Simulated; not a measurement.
**Molecular dynamics of KRb2ScF6**

Input file:

```yaml
crystal:
  lattice:
    - [6.4580053418, 0.0, 0.0]
    - [0.0, 6.5523131653, 0.0]
    - [0.0, 0.0, 9.4287397097]
  atoms:
    - { symbol: K, position: [0.03181881, -0.00369337, 0.46746738] }
    - { symbol: Rb, position: [0.50410623, -0.0119088, 0.20256965] }
    - { symbol: Rb, position: [-0.02406717, 0.47477146, 0.2637641] }
    - { symbol: Sc, position: [0.03409916, -0.00504382, -0.00943115] }
    - { symbol: F, position: [0.02166792, 0.04815238, 0.19910721] }
    - { symbol: F, position: [0.11213667, -0.00475677, 0.77796351] }
    - { symbol: F, position: [0.24282423, 0.21088574, -0.01223582] }
    - { symbol: F, position: [0.78993516, 0.19596748, -0.01240131] }
    - { symbol: F, position: [0.30093247, 0.26035833, 0.46351118] }
    - { symbol: F, position: [0.72902241, 0.30405968, 0.55157512] }
    - { symbol: K, position: [0.51644262, 0.52755296, -0.0032733] }
    - { symbol: Rb, position: [0.00851386, 0.46945681, 0.8048011] }
    - { symbol: Rb, position: [0.48419795, 0.0786183, 0.72876134] }
    - { symbol: Sc, position: [0.50248535, 0.49207691, 0.49546533] }
    - { symbol: F, position: [0.43729174, 0.53354802, 0.71134515] }
    - { symbol: F, position: [0.5706906, 0.46361217, 0.27353929] }
    - { symbol: F, position: [0.6890218, 0.73893817, 0.48638485] }
    - { symbol: F, position: [0.26384208, 0.64382507, 0.42943057] }
    - { symbol: F, position: [0.79724589, 0.79266196, 0.0152379] }
    - { symbol: F, position: [0.23158915, 0.76221977, 0.01215276] }
basis:
  ecutwfc: 420.0
kpoints:
  mp_grid: { grid: [2, 2, 1] }
hamiltonian:
  xc: pbe
scf:
  occupations: { method: fermi_dirac, width: 0.05 }
  lower_state_search: "off"
md:
  timestep: 3.0
  n_steps: 160
  ensemble: nvt_nose_hoover
  temperature: 650.0
  initial_velocities: maxwell_boltzmann
  seed: 899723
  nose_hoover: { tau: 100.0, chain_length: 3 }
```

Run as:

```bash
$ dft run input.yaml --threads 1 --pin off --max-ram 3072MiB --backend cpu --events-out ev --progress --plain --runs-dir out
```

It goes on from the last frame of an earlier run, with new velocities.

Output, in part (step lines):

```
md step     0: t =     0.00 fs  T =   650.0 K  F+E_penalty+E_count = -30148.41169755 eV  E_kin = 1.596361 eV  conserved = -30146.81533657 eV  (8 SCF iters)
md step     1: t =     3.00 fs  T =   662.7 K  F+E_penalty+E_count = -30148.44312107 eV  E_kin = 1.627653 eV  conserved = -30146.81546131 eV  (8 SCF iters)
md step     2: t =     6.00 fs  T =   665.6 K  F+E_penalty+E_count = -30148.44979524 eV  E_kin = 1.634595 eV  conserved = -30146.81513352 eV  (8 SCF iters)
md step     3: t =     9.00 fs  T =   659.9 K  F+E_penalty+E_count = -30148.43545680 eV  E_kin = 1.620731 eV  conserved = -30146.81453531 eV  (8 SCF iters)
md step     4: t =    12.00 fs  T =   649.1 K  F+E_penalty+E_count = -30148.40831316 eV  E_kin = 1.594067 eV  conserved = -30146.81389036 eV  (8 SCF iters)
md step     5: t =    15.00 fs  T =   636.8 K  F+E_penalty+E_count = -30148.37770654 eV  E_kin = 1.563825 eV  conserved = -30146.81336830 eV  (5 SCF iters)
md step     6: t =    18.00 fs  T =   626.2 K  F+E_penalty+E_count = -30148.35147691 eV  E_kin = 1.537826 eV  conserved = -30146.81303777 eV  (4 SCF iters)
md step     7: t =    21.00 fs  T =   619.4 K  F+E_penalty+E_count = -30148.33478035 eV  E_kin = 1.521295 eV  conserved = -30146.81287311 eV  (5 SCF iters)
[... lines left out ...]
md step   159: t =   477.00 fs  T =   624.4 K  F+E_penalty+E_count = -30148.14577934 eV  E_kin = 1.533543 eV  conserved = -30146.81290847 eV  (4 SCF iters)
md step   160: t =   480.00 fs  T =   616.1 K  F+E_penalty+E_count = -30148.14619121 eV  E_kin = 1.513193 eV  conserved = -30146.81258032 eV  (8 SCF iters)
```

The steps, from the saved trajectory:

```tsv
time (fs)	T (K)	potential energy less start (eV)	conserved less start (meV/atom)
0.0	650	0.000	0.00
15.0	637	0.034	0.10
30.0	630	0.051	0.12
45.0	718	-0.165	0.02
60.0	633	0.042	0.07
75.0	564	0.208	0.04
90.0	510	0.347	0.14
105.0	579	0.198	0.09
120.0	715	-0.100	0.10
135.0	825	-0.324	0.00
150.0	789	-0.196	0.08
165.0	704	0.042	0.13
180.0	647	0.205	0.14
195.0	660	0.200	0.04
210.0	529	0.559	0.21
225.0	652	0.303	0.05
240.0	790	0.043	0.11
255.0	809	0.076	0.12
270.0	751	0.285	0.17
285.0	769	0.292	0.13
300.0	777	0.318	0.13
315.0	702	0.533	0.19
330.0	669	0.639	0.17
345.0	680	0.633	0.16
360.0	732	0.530	0.17
375.0	772	0.446	0.19
390.0	948	0.012	0.06
405.0	941	-0.022	0.07
420.0	706	0.473	0.24
435.0	679	0.448	0.18
450.0	725	0.227	0.06
465.0	664	0.257	0.13
480.0	616	0.266	0.14
```

All steps were run. The conserved energy stayed within 0.27 meV per atom of its start (net change 0.14 meV per atom), so the integration is sound. The mean temperature of the second half is 16 % above the set value. A run of 0.48 ps of so small a system gives no equilibrium averages. Limits of this set-up: coarse k mesh.

Mean squared displacements from the first frame to the last, about the centre of mass: K 0.13 Å², Rb 0.38 Å², Sc 0.10 Å², F 0.90 Å².

Last frame:

```xyz
20
Lattice="6.4580 0.0000 0.0000 0.0000 6.5523 0.0000 0.0000 0.0000 9.4287" Properties=species:S:1:pos:R:3
K 0.032 -0.107 4.420
Rb 3.454 -0.234 2.613
Rb 0.107 3.485 2.053
Sc -0.160 0.039 -0.069
F -0.153 -0.428 2.017
F -0.349 0.622 7.236
F 1.833 0.598 0.221
F 5.536 1.919 0.133
F 2.301 1.579 4.582
F 4.862 2.252 4.042
K 2.988 3.583 -0.319
Rb 0.165 3.070 6.984
Rb 3.041 0.171 7.110
Sc 3.429 3.322 4.781
F 3.596 2.673 6.829
F 2.873 3.653 2.756
F 4.843 4.789 5.111
F 1.932 4.497 5.201
F 4.628 5.499 -0.155
F 0.942 4.881 -0.543
```

Run time: 17 min on 1 thread of Arm Neoverse V2, with other jobs on the host, peak memory 0.78 GiB.
